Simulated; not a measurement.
**CO2Zn: a spread of methods and bases**

Aim: run CO2Zn under a spread of inputs, and see what each costs and gives.

Method: the settings change from run to run; program: unnamed code, Gaussian basis.

## 1. The relaxed structure

An earlier PBE0-D4 in a triple-zeta def2 set relaxation fixed the geometry.

4 atoms, charge 0, spin multiplicity 1.

Atoms are counted from 1 here; the program's logs count them from 0.

Bond lengths: O1–C2 1.157 Å, C2–O3 1.157 Å. Angles: O1–C2–O3 179.9°.

## 2. B3LYP5/cc-pVDZ

Set apart from the defaults: the search for lower states set to full.

in.yaml

```yaml
crystal:
  periodic: [false, false, false]
  atoms:
    - {symbol: O, position_ang: [1.049736, -0.066221, 1.052935]}
    - {symbol: C, position_ang: [0.521330, -0.736863, 0.272252]}
    - {symbol: O, position_ang: [-0.006149, -1.408829, -0.507919]}
    - {symbol: Zn, position_ang: [-1.509318, 2.151614, -0.837568]}
basis:
  gaussian: {orbitals: cc-pVDZ}
hamiltonian: {xc: {name: B3LYP5}}
scf: {lower_state_search: full}
```

The run is started by

```
$ dft run in.yaml --threads 2 --pin off --events-out ev --progress --plain --max-ram 4352MiB
```

What it wrote:

```text
Functional definition: B3LYP5
  name "B3LYP5"
  cite "Stephens, Devlin, Chabalowski & Frisch, J. Phys. Chem. 98, 11623 (1994) doi:10.1021/j100096a001"
  cite "Becke, Phys. Rev. A 38, 3098 (1988) doi:10.1103/PhysRevA.38.3098"
  cite "Lee, Yang & Parr, Phys. Rev. B 37, 785 (1988) doi:10.1103/PhysRevB.37.785"
  cite "Vosko, Wilk & Nusair, Can. J. Phys. 58, 1200 (1980) doi:10.1139/p80-159"
  parameter a0 = 0.2
  parameter ax = 0.72
  parameter ac = 0.81
  exchange = (1 - a0 - ax)*slater_x + ax*b88_x + a0*exact_x
  correlation = (1 - ac)*vwn5_c + ac*lyp_c
869 factors; integrals over basis functions are off by at most 1.1e-3 eV
mean field evaluation 1: about -53545.2516 eV, gradient 5.0e1 eV
mean field evaluation 2: about -53545.3454 eV, gradient 4.9e1 eV
mean field evaluation 4: about -53548.8717 eV, gradient 6.2e0 eV
mean field evaluation 8: about -53548.9383 eV, gradient 1.0e-1 eV
mean field evaluation 16: about -53548.9383 eV, gradient 1.0e-5 eV
mean field evaluation 32: about -53548.9383 eV, gradient 5.0e-3 eV
mean field -53548.93834847 eV, -1967.8871875324 hartree, gradient 1.1e-5 eV, S^2 0.000000; 2 other end points of the search recorded, 0 dependent functions left out
reference -53548.93855549 eV, -1967.8871951401 hartree; 26, 26 occupied and 59, 59 virtual orbitals, 869 factors
Total energy: -53548.93855549 eV, -1967.8871951401 hartree
```

Wall time 8 s (2 threads of Intel Xeon at 2.50GHz, shared host).

## 3. HF/cc-pVTZ-DK

Options: unrestricted orbitals, atoms shaken by 0.08 Å.

in.yaml

```yaml
crystal:
  periodic: [false, false, false]
  atoms:
    - {symbol: O, position_ang: [1.009874, -0.233286, 1.135234]}
    - {symbol: C, position_ang: [0.536225, -0.700548, 0.393239]}
    - {symbol: O, position_ang: [-0.018660, -1.442340, -0.574503]}
    - {symbol: Zn, position_ang: [-1.581974, 2.134369, -0.866234]}
basis:
  gaussian: {orbitals: cc-pVTZ-DK}
magnetization: {spin_polarized: true, initial_magnetization: 0}
hamiltonian: {xc: {name: HF}}
output: {forces: true}
```

Launched as before.

What it wrote:

```text
Functional definition: HF
  name "HF"
  cite "Fock, Z. Phys. 61, 126 (1930) doi:10.1007/BF01340294"
  parent pbe
  exchange = exact_x
  correlation = 0
1055 factors; integrals over basis functions are off by at most 6.3e-4 eV
mean field evaluation 1: about -53930.3619 eV, gradient 2.8e1 eV
mean field evaluation 2: about -53930.3643 eV, gradient 2.8e1 eV
mean field evaluation 4: about -53932.9088 eV, gradient 2.4e0 eV
mean field evaluation 8: about -53932.9386 eV, gradient 4.7e-4 eV
mean field evaluation 16: about -53932.7382 eV, gradient 1.3e0 eV
mean field evaluation 32: about -53932.5457 eV, gradient 2.9e0 eV
mean field -53932.93855374 eV, -1981.9989347913 hartree, gradient 1.8e-5 eV, S^2 0.000000; 0 other end points of the search recorded, 0 dependent functions left out
the calculation of the forces begins
reference -53932.93855374 eV, -1981.9989347913 hartree; 26, 26 occupied and 132, 132 virtual orbitals, 1055 factors
Total energy: -53932.93855374 eV, -1981.9989347913 hartree
Relativity: scalar
Atom 0 at     1.009874    -0.233286     1.135234 Å, force    11.454720    12.001423    18.303517 eV/Å
Atom 1 at     0.536225    -0.700548     0.393239 Å, force   -15.215859   -17.766301   -25.228755 eV/Å
Atom 2 at    -0.018660    -1.442340    -0.574503 Å, force     3.808530     5.705550     6.955064 eV/Å
Atom 3 at    -1.581974     2.134369    -0.866234 Å, force    -0.047391     0.059328    -0.029826 eV/Å
Dipole moment:     0.151743     0.255013     0.289188 e Å
```

Wall time 27 s (2 threads of Intel Xeon at 2.50GHz, shared host); peak memory 0.37 GiB.

Largest force 34.404 eV/Å, dipole 1.99 D, ⟨S²⟩ 0.000.

## 4. B2PLYP/def2-TZVP

Set apart from the defaults: charge +1, multiplicity 2, atoms shaken by 0.03 Å.

in.yaml

```yaml
crystal:
  periodic: [false, false, false]
  atoms:
    - {symbol: O, position_ang: [1.060699, -0.079977, 1.041755]}
    - {symbol: C, position_ang: [0.550435, -0.731932, 0.268235]}
    - {symbol: O, position_ang: [0.010664, -1.389992, -0.528285]}
    - {symbol: Zn, position_ang: [-1.473027, 2.122448, -0.863849]}
basis:
  gaussian: {orbitals: def2-TZVP}
total_charge: 1
magnetization: {spin_polarized: true, initial_magnetization: 1}
hamiltonian: {xc: {name: B2PLYP}}
output: {forces: true}
```

The command is unchanged.

What it wrote:

```text
Functional definition: B2PLYP
  name "B2PLYP"
  cite "Grimme, J. Chem. Phys. 124, 034108 (2006) doi:10.1063/1.2148954"
  cite "Becke, Phys. Rev. A 38, 3098 (1988) doi:10.1103/PhysRevA.38.3098"
  cite "Lee, Yang & Parr, Phys. Rev. B 37, 785 (1988) doi:10.1103/PhysRevB.37.785"
  parameter a = 0.53
  parameter c = 0.27
  exchange = (1 - a)*b88_x + a*exact_x
  correlation = (1 - c)*lyp_c + c*(mp2_os + mp2_ss)
1023 factors; integrals over basis functions are off by at most 6.1e-4 eV
mean field evaluation 1: about -53500.0158 eV, gradient 6.2e1 eV
mean field evaluation 2: about -53500.2716 eV, gradient 6.2e1 eV
mean field evaluation 4: about -53520.8447 eV, gradient 1.7e1 eV
mean field evaluation 8: about -53524.5597 eV, gradient 9.9e-1 eV
mean field evaluation 16: about -53524.5985 eV, gradient 3.3e-3 eV
mean field evaluation 32: about -53509.6732 eV, gradient 3.6e1 eV
mean field evaluation 64: about -53511.3103 eV, gradient 8.1e0 eV
mean field -53524.59848196 eV, -1966.9927139362 hartree, gradient 8.1e-6 eV, S^2 0.750490; 0 other end points of the search recorded, 0 dependent functions left out
8 core orbitals not correlated: weight in the atoms' cores, before any rotation towards them, 1.000 or more for the frozen orbitals, at most 0.000 for the correlated occupied ones
reference -53524.59862906 eV, -1966.9927193421 hartree; 18, 17 occupied and 115, 116 virtual orbitals, 1023 factors
second order -39.10818942 eV of doubles, -0.00000000 eV of singles
the calculation of the forces begins
Total energy: -53535.15784021 eV, -1967.3807631943 hartree
Atom 0 at     1.060699    -0.079977     1.041755 Å, force     1.466086     2.114372     2.268117 eV/Å
Atom 1 at     0.550435    -0.731932     0.268235 Å, force    -1.284483    -2.216669    -2.074770 eV/Å
Atom 2 at     0.010664    -1.389992    -0.528285 Å, force    -0.170318     0.110398    -0.179340 eV/Å
Atom 3 at    -1.473027     2.122448    -0.863849 Å, force    -0.011285    -0.008100    -0.014007 eV/Å
Dipole moment:    -0.766898     1.134993    -0.414283 e Å
```

Wall time 50 s (2 threads of Intel Xeon at 2.50GHz, shared host); peak memory 0.89 GiB.

Largest force 3.430 eV/Å, ⟨S²⟩ 0.750.

## 5. SPW92/cc-pVTZ

This run has charge +1, multiplicity 2, restricted open-shell orbitals, high accuracy, the search for lower states set to full.

in.yaml

```yaml
crystal:
  periodic: [false, false, false]
  atoms:
    - {symbol: O, position_ang: [1.049736, -0.066221, 1.052935]}
    - {symbol: C, position_ang: [0.521330, -0.736863, 0.272252]}
    - {symbol: O, position_ang: [-0.006149, -1.408829, -0.507919]}
    - {symbol: Zn, position_ang: [-1.509318, 2.151614, -0.837568]}
basis:
  gaussian: {orbitals: cc-pVTZ}
total_charge: 1
magnetization: {spin_polarized: false, initial_magnetization: 1}
hamiltonian: {xc: {name: SPW92}}
accuracy: high
scf: {lower_state_search: full}
```

The command is unchanged.

What it wrote:

```text
Functional definition: SPW92
  name "SPW92"
  cite "Dirac, Proc. Camb. Phil. Soc. 26, 376 (1930) doi:10.1017/S0305004100016108"
  cite "Slater, Phys. Rev. 81, 385 (1951) doi:10.1103/PhysRev.81.385"
  cite "Perdew & Wang, Phys. Rev. B 45, 13244 (1992) doi:10.1103/PhysRevB.45.13244"
  exchange = slater_x
  correlation = pw_c
2360 factors; integrals over basis functions are off by at most 9.5e-9 eV
mean field evaluation 1: about -53100.4769 eV, gradient 3.2e2 eV
mean field evaluation 2: about -53100.4701 eV, gradient 3.2e2 eV
mean field evaluation 4: about -52096.5992 eV, gradient 5.8e2 eV
mean field evaluation 8: about -53371.0881 eV, gradient 2.8e2 eV
mean field evaluation 16: about -53428.1361 eV, gradient 4.8e-1 eV
mean field evaluation 32: about -53279.4631 eV, gradient 1.5e2 eV
mean field evaluation 64: about -53421.9275 eV, gradient 2.9e1 eV
mean field evaluation 96: about -53428.1373 eV, gradient 2.3e-3 eV
mean field evaluation 128: about -53422.0963 eV, gradient 2.8e1 eV
mean field evaluation 160: about -53420.6963 eV, gradient 6.3e1 eV
mean field evaluation 192: about -53424.5033 eV, gradient 6.4e-4 eV
mean field evaluation 224: about -53424.5033 eV, gradient 1.2e-2 eV
mean field evaluation 256: about -53428.0973 eV, gradient 2.7e0 eV
mean field evaluation 288: about -53390.4672 eV, gradient 8.5e1 eV
mean field evaluation 320: about -53408.7430 eV, gradient 4.2e1 eV
mean field evaluation 352: about -53421.8938 eV, gradient 2.9e1 eV
mean field evaluation 384: about -53428.0610 eV, gradient 5.9e0 eV
mean field -53428.14103338 eV, -1963.4479680820 hartree, gradient 2.1e-8 eV, S^2 0.750000; 21 other end points of the search recorded, 0 dependent functions left out
reference -53428.14103695 eV, -1963.4479682132 hartree; 26, 25 occupied and 132, 133 virtual orbitals, 2360 factors
Total energy: -53428.14103695 eV, -1963.4479682132 hartree
```

Wall time 3.2 min (2 threads of Intel Xeon at 2.50GHz, shared host); peak memory 0.55 GiB.

## 6. SPW92/STO-3G

This run has charge +1, multiplicity 2.

Edit in.yaml of step 5 so:

```diff
@@ -8,7 +8,6 @@
 basis:
-  gaussian: {orbitals: cc-pVTZ}
+  gaussian: {orbitals: STO-3G}
 total_charge: 1
-magnetization: {spin_polarized: false, initial_magnetization: 1}
+magnetization: {spin_polarized: true, initial_magnetization: 1}
 hamiltonian: {xc: {name: SPW92}}
-accuracy: high
-scf: {lower_state_search: full}
+output: {forces: true}
```

The command is unchanged.

What it wrote:

```text
Functional definition: SPW92
  name "SPW92"
  cite "Dirac, Proc. Camb. Phil. Soc. 26, 376 (1930) doi:10.1017/S0305004100016108"
  cite "Slater, Phys. Rev. 81, 385 (1951) doi:10.1103/PhysRev.81.385"
  cite "Perdew & Wang, Phys. Rev. B 45, 13244 (1992) doi:10.1103/PhysRevB.45.13244"
  exchange = slater_x
  correlation = pw_c
368 factors; integrals over basis functions are off by at most 7.7e-5 eV
mean field evaluation 1: about -51626.4330 eV, gradient 1.7e2 eV
mean field evaluation 2: about -52324.9199 eV, gradient 5.9e1 eV
mean field evaluation 4: about -51257.0595 eV, gradient 1.9e2 eV
mean field evaluation 8: about -52757.8465 eV, gradient 3.1e1 eV
mean field evaluation 16: about -52784.2900 eV, gradient 1.5e0 eV
mean field evaluation 32: about -52784.4011 eV, gradient 2.3e-5 eV
mean field evaluation 64: about -52776.1041 eV, gradient 1.8e1 eV
mean field evaluation 96: about -52782.4667 eV, gradient 6.5e0 eV
mean field evaluation 128: about -52784.3695 eV, gradient 1.5e-2 eV
mean field evaluation 160: about -52764.8455 eV, gradient 2.7e1 eV
mean field evaluation 192: about -52784.4011 eV, gradient 1.5e-2 eV
mean field evaluation 224: about -52784.3634 eV, gradient 4.9e-1 eV
mean field evaluation 256: about -52784.4004 eV, gradient 1.5e-1 eV
mean field evaluation 288: about -52784.3986 eV, gradient 2.5e-2 eV
mean field evaluation 320: about -52783.9840 eV, gradient 9.4e-1 eV
mean field evaluation 352: about -52784.4000 eV, gradient 1.7e-1 eV
mean field evaluation 384: about -52784.2864 eV, gradient 2.3e0 eV
mean field evaluation 416: about -52784.3939 eV, gradient 4.9e-1 eV
mean field evaluation 448: about -52784.4010 eV, gradient 2.3e-2 eV
mean field evaluation 480: about -52784.3957 eV, gradient 4.0e-2 eV
mean field evaluation 512: about -52784.4007 eV, gradient 5.6e-3 eV
mean field -52784.40112492 eV, -1939.7909627887 hartree, gradient 7.1e-11 eV, S^2 1.293826; 15 other end points of the search recorded, 0 dependent functions left out
the calculation of the forces begins
reference -52784.40114080 eV, -1939.7909633723 hartree; 26, 25 occupied and 7, 8 virtual orbitals, 368 factors
Total energy: -52784.40114080 eV, -1939.7909633723 hartree
Atom 0 at     1.049736    -0.066221     1.052935 Å, force     3.983332     5.263129     5.956854 eV/Å
Atom 1 at     0.521330    -0.736863     0.272252 Å, force     0.089805    -0.128725     0.048742 eV/Å
Atom 2 at    -0.006149    -1.408829    -0.507919 Å, force    -4.129892    -5.053833    -6.036670 eV/Å
Atom 3 at    -1.509318     2.151614    -0.837568 Å, force     0.056755    -0.080572     0.031074 eV/Å
Dipole moment:    -0.803853     1.143415    -0.439340 e Å
```

Wall time 2.3 min (2 threads of Intel Xeon at 2.50GHz, shared host).

Largest force 8.891 eV/Å, ⟨S²⟩ 1.294. The spin excess of 0.54 shows a contaminated determinant.

## 7. CAM-B3LYP/6-31G

Options: atoms shaken by 0.03 Å, D3(BJ) dispersion, high accuracy.

in.yaml

```yaml
crystal:
  periodic: [false, false, false]
  atoms:
    - {symbol: O, position_ang: [1.028605, -0.035656, 1.041967]}
    - {symbol: C, position_ang: [0.500162, -0.692200, 0.250226]}
    - {symbol: O, position_ang: [-0.119626, -1.425881, -0.486451]}
    - {symbol: Zn, position_ang: [-1.541954, 2.187508, -0.828412]}
basis:
  gaussian: {orbitals: 6-31G}
hamiltonian: {xc: {name: CAM-B3LYP}, dispersion: d3bj}
accuracy: high
output: {forces: true}
```

The command is unchanged.

What it wrote:

```text
Functional definition: CAM-B3LYP
  name "CAM-B3LYP"
  cite "Yanai, Tew & Handy, Chem. Phys. Lett. 393, 51 (2004) doi:10.1016/j.cplett.2004.06.011"
  cite "Iikura, Tsuneda, Yanai & Hirao, J. Chem. Phys. 115, 3540 (2001) doi:10.1063/1.1383587"
  cite "Becke, Phys. Rev. A 38, 3098 (1988) doi:10.1103/PhysRevA.38.3098"
  cite "Lee, Yang & Parr, Phys. Rev. B 37, 785 (1988) doi:10.1103/PhysRevB.37.785"
  cite "Vosko, Wilk & Nusair, Can. J. Phys. 58, 1200 (1980) doi:10.1139/p80-159"
  parameter alpha = 0.19
  parameter beta = 0.46
  parameter omega = 0.33/bohr
  parameter ac = 0.81
  # Exact exchange under (alpha + beta erf(omega r))/r, Becke's under what is left of 1/r.
  exchange = (1 - alpha - beta)*b88_x + beta*b88_x_sr(omega) + alpha*exact_x + beta*exact_x_lr(omega)
  correlation = (1 - ac)*vwn5_c + ac*lyp_c
1023 factors; integrals over basis functions are off by at most 6.8e-9 eV
291 factors; integrals over basis functions are off by at most 1.6e-9 eV
mean field evaluation 1: about -53535.8821 eV, gradient 4.9e1 eV
mean field evaluation 2: about -53531.3942 eV, gradient 7.3e1 eV
mean field evaluation 4: about -53540.2344 eV, gradient 3.9e0 eV
mean field evaluation 8: about -53540.3369 eV, gradient 2.6e-1 eV
mean field evaluation 16: about -53540.3370 eV, gradient 1.8e-6 eV
mean field -53540.33698342 eV, -1967.5710931967 hartree, gradient 6.0e-8 eV, S^2 0.000000; 0 other end points of the search recorded, 0 dependent functions left out
the calculation of the forces begins
reference -53540.33699895 eV, -1967.5710937677 hartree; 26, 26 occupied and 30, 30 virtual orbitals, 1023 factors
Total energy: -53540.39163537 eV, -1967.5731016189 hartree
Atom 0 at     1.028605    -0.035656     1.041967 Å, force     1.286657     1.499271     1.427092 eV/Å
Atom 1 at     0.500162    -0.692200     0.250226 Å, force    -2.589044    -2.912927    -2.537509 eV/Å
Atom 2 at    -0.119626    -1.425881    -0.486451 Å, force     1.283307     1.443214     1.101153 eV/Å
Atom 3 at    -1.541954     2.187508    -0.828412 Å, force     0.019080    -0.029558     0.009265 eV/Å
Dipole moment:     0.023428     0.064258     0.004858 e Å
```

Wall time 16 s (2 threads of Intel Xeon at 2.50GHz, shared host).

Largest force 4.651 eV/Å, dipole 0.33 D.

## 8. wB97/def2-mTZVP

This run has coordinates scaled by 1.25, a point charge of -1.00 e beside it.

in.yaml

```yaml
crystal:
  periodic: [false, false, false]
  atoms:
    - {symbol: O, position_ang: [1.312170, -0.082777, 1.316169]}
    - {symbol: C, position_ang: [0.651663, -0.921079, 0.340315]}
    - {symbol: O, position_ang: [-0.007686, -1.761037, -0.634899]}
    - {symbol: Zn, position_ang: [-1.886647, 2.689517, -1.046961]}
basis:
  gaussian: {orbitals: def2-mTZVP, point_charges: [{charge: -1.00, position_ang: [4.329, 0.924, -0.381]}]}
hamiltonian: {xc: {name: wB97}}
```

The command is unchanged.

What it wrote:

```text
Functional definition: wB97
  name "wB97"
  cite "Chai & Head-Gordon, J. Chem. Phys. 128, 084106 (2008) doi:10.1063/1.2834918"
  cite "Becke, J. Chem. Phys. 107, 8554 (1997) doi:10.1063/1.475007"
  parameter omega = 0.4/bohr
  parameter cx1 = 1.13116
  parameter cx2 = -2.74915
  parameter cx3 = 12.0900
  parameter cx4 = -5.71642
  parameter css1 = -2.55352
  parameter css2 = 11.8926
  parameter css3 = -26.9452
  parameter css4 = 17.0927
  parameter cos1 = 3.99051
  parameter cos2 = -17.0066
  parameter cos3 = 1.07292
  parameter cos4 = 8.88211
  # The coefficients of nought are those of the uniform gas.
  exchange = spin_sum(e_x_unif_sr(omega)*poly(b97_u_x, 1, cx1, cx2, cx3, cx4)) + exact_x_lr(omega)
  correlation = spin_sum(e_c_pw_same_spin*poly(b97_u_same, 1, css1, css2, css3, css4))
      + integral(e_c_pw_opposite_spin*poly(b97_u_opposite, 1, cos1, cos2, cos3, cos4))
866 factors; their error is unknown
274 factors; integrals over basis functions are off by at most 1.2e-4 eV
mean field evaluation 1: about -53544.7531 eV, gradient 5.9e1 eV
mean field evaluation 2: about -53530.5460 eV, gradient 1.1e2 eV
mean field evaluation 4: about -53551.1902 eV, gradient 4.8e0 eV
mean field evaluation 8: about -53551.2264 eV, gradient 2.2e-1 eV
mean field evaluation 16: about -53551.2171 eV, gradient 1.1e-4 eV
mean field -53551.21710710 eV, -1967.9709303672 hartree, gradient 3.3e-5 eV, S^2 0.000000; 0 other end points of the search recorded, 0 dependent functions left out
reference -53551.21709765 eV, -1967.9709300198 hartree; 26, 26 occupied and 74, 74 virtual orbitals, 866 factors
Total energy: -53551.21709765 eV, -1967.9709300198 hartree
```

It took 11 s on 2 threads of Intel Xeon at 2.50GHz, shared host.

## 9. All runs side by side

```csv
level,charge,multiplicity,geometry,functions,energy (eV),time
B3LYP5/cc-pVDZ,0,1,relaxed,85,-53548.939,8 s
HF/cc-pVTZ-DK,0,1,shaken,158,-53932.939,27 s
B2PLYP/def2-TZVP,1,2,shaken,141,-53535.158,50 s
SPW92/cc-pVTZ,1,2,relaxed,158,-53428.141,3.2 min
SPW92/STO-3G,1,2,relaxed,33,-52784.401,2.3 min
CAM-B3LYP/6-31G,0,1,shaken,56,-53540.392,16 s
wB97/def2-mTZVP,0,1,"scaled, point charge",100,-53551.217,11 s
```

## 10. What came out

| quantity | value |
| --- | --- |
| runs | 7 |
| quickest | B3LYP5/cc-pVDZ, 8 s |
| slowest | SPW92/cc-pVTZ, 3.2 min |

The runs differ in state or geometry as well as level, so their energies can't be set against each other. SPW92/cc-pVTZ took 24 times as long as B3LYP5/cc-pVDZ. The jobs differ in tasks and options as well as level.
